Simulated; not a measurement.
# Molecular dynamics of Lu4Tl3Te8

Input:

```yaml
crystal:
  lattice:
    - [-4.3643245117, -2.5197445054, 8.1128819961]
    - [4.3643245117, -2.5197445054, 8.1128819961]
    - [0.0, 5.0394880231, 8.1128819961]
  atoms:
    - { symbol: Lu, position: [0.46383456, 0.51884201, 0.50843435] }
    - { symbol: Tl, position: [-0.10238559, 0.03667997, 0.03628247] }
    - { symbol: Te, position: [0.76162335, 0.80440075, 0.69967197] }
    - { symbol: Te, position: [0.24729317, 0.19670924, 0.3015804] }
    - { symbol: Lu, position: [-0.02723538, 0.01865775, 0.56662852] }
    - { symbol: Tl, position: [0.49544258, 0.49644058, 0.00979418] }
    - { symbol: Te, position: [0.23919788, 0.19757623, 0.83124129] }
    - { symbol: Te, position: [0.74981066, 0.68006463, 0.22581418] }
    - { symbol: Lu, position: [-0.00887173, 0.55863083, -0.08721862] }
    - { symbol: Te, position: [0.20062148, 0.80915962, 0.28970452] }
    - { symbol: Te, position: [0.70076937, 0.24747703, 0.76345177] }
    - { symbol: Lu, position: [0.55556046, -0.02553233, -0.03047603] }
    - { symbol: Tl, position: [-0.02528993, 0.45243695, 0.50893837] }
    - { symbol: Te, position: [0.80699973, 0.31212572, 0.2225903] }
    - { symbol: Te, position: [0.22454492, 0.72064795, 0.76753756] }
basis:
  ecutwfc: 500.0
kpoints:
  mp_grid: { grid: [1, 1, 1] }
hamiltonian:
  xc: r2scan
scf:
  occupations: { method: fermi_dirac, width: 0.05 }
  lower_state_search: "off"
md:
  timestep: 4.5
  n_steps: 140
  ensemble: nvt_langevin
  temperature: 1950.0
  initial_velocities: maxwell_boltzmann
  seed: 389416
  friction: 0.005
```

Launched with:

```bash
$ dft run input.yaml --threads 4 --pin off --max-ram 10240MiB --backend cpu --events-out ev --progress --plain --runs-dir out
```

It goes on from the last frame of an earlier run, with new velocities.

Output, in part (step lines):

```
md step     0: t =     0.00 fs  T =  1820.0 K  F+E_penalty+E_count = -149320.83101033 eV  E_kin = 3.528798 eV  (19 SCF iters)
md step     1: t =     4.50 fs  T =  1638.5 K  F+E_penalty+E_count = -149320.81882691 eV  E_kin = 3.176842 eV  (15 SCF iters)
md step     2: t =     9.00 fs  T =  1669.3 K  F+E_penalty+E_count = -149320.80887830 eV  E_kin = 3.236526 eV  (15 SCF iters)
md step     3: t =    13.50 fs  T =  1723.2 K  F+E_penalty+E_count = -149320.81816088 eV  E_kin = 3.341071 eV  (15 SCF iters)
md step     4: t =    18.00 fs  T =  1641.4 K  F+E_penalty+E_count = -149320.83577926 eV  E_kin = 3.182560 eV  (16 SCF iters)
md step     5: t =    22.50 fs  T =  1642.6 K  F+E_penalty+E_count = -149320.86841255 eV  E_kin = 3.184779 eV  (11 SCF iters)
md step     6: t =    27.00 fs  T =  1654.2 K  F+E_penalty+E_count = -149320.92015000 eV  E_kin = 3.207324 eV  (12 SCF iters)
md step     7: t =    31.50 fs  T =  1747.1 K  F+E_penalty+E_count = -149320.98177885 eV  E_kin = 3.387501 eV  (11 SCF iters)
[... lines left out ...]
md step   140: t =   630.00 fs  T =  2060.0 K  F+E_penalty+E_count = -149320.13601879 eV  E_kin = 3.994167 eV  (15 SCF iters)
```

The steps, from the saved trajectory:

| time (fs) | T (K) | potential energy less start (eV) |
| --- | --- | --- |
| 0 | 1820 | 0.000 |
| 18 | 1641 | -0.005 |
| 36 | 1798 | -0.205 |
| 54 | 1868 | -0.267 |
| 72 | 2121 | -0.281 |
| 90 | 2311 | -0.486 |
| 108 | 2179 | -0.942 |
| 126 | 2058 | -0.947 |
| 144 | 2541 | -0.858 |
| 162 | 2483 | -0.724 |
| 180 | 2476 | -0.309 |
| 198 | 2334 | 0.044 |
| 216 | 2445 | 0.111 |
| 234 | 2036 | 0.377 |
| 252 | 1692 | 0.891 |
| 270 | 1977 | 1.302 |
| 288 | 1998 | 1.214 |
| 306 | 2213 | 0.605 |
| 324 | 2316 | -0.036 |
| 342 | 2023 | -0.377 |
| 360 | 2203 | -0.409 |
| 378 | 2521 | -0.241 |
| 396 | 2496 | 0.052 |
| 414 | 2495 | 0.177 |
| 432 | 2735 | 0.165 |
| 450 | 3060 | 0.314 |
| 468 | 2335 | 1.038 |
| 486 | 2247 | 1.895 |
| 504 | 2140 | 2.198 |
| 522 | 1500 | 1.806 |
| 540 | 1740 | 1.160 |
| 558 | 1915 | 0.579 |
| 576 | 2081 | 0.344 |
| 594 | 2160 | 0.469 |
| 612 | 2047 | 0.607 |
| 630 | 2060 | 0.695 |

All steps were run. The mean temperature of the second half is 14 % above the set value. A run of 0.63 ps of so small a system gives no equilibrium averages. Limits of this set-up: coarse k mesh, odd electron count without spin, a small cell, in which the defect meets its images, a typed lattice constant that wasn't relaxed here.

Mean squared displacements from the first frame to the last, about the centre of mass: Lu 0.60 Å², Tl 1.42 Å², Te 0.67 Å².

Last frame:

```xyz
15
Lattice="-4.3643 -2.5197 8.1129 4.3643 -2.5197 8.1129 0.0000 5.0395 8.1129" Properties=species:S:1:pos:R:3
Lu -0.595 -0.969 11.504
Tl -1.271 0.309 -0.418
Te 0.028 -1.051 18.833
Te 0.568 -0.561 5.649
Lu -0.543 1.695 4.665
Tl -0.122 -2.325 7.975
Te -0.571 1.514 9.922
Te 0.320 -3.138 13.671
Lu 2.499 -1.988 3.957
Te 1.980 -1.766 11.095
Te -2.415 0.173 13.962
Lu -2.012 -2.287 4.289
Tl 2.296 0.482 8.067
Te -2.818 -2.353 10.037
Te 1.374 0.777 13.870
```

Run time: 30 min on 4 threads of Intel(R) Xeon(R) 6975P-C (Granite Rapids) (shared host), peak memory 2.3 GiB.
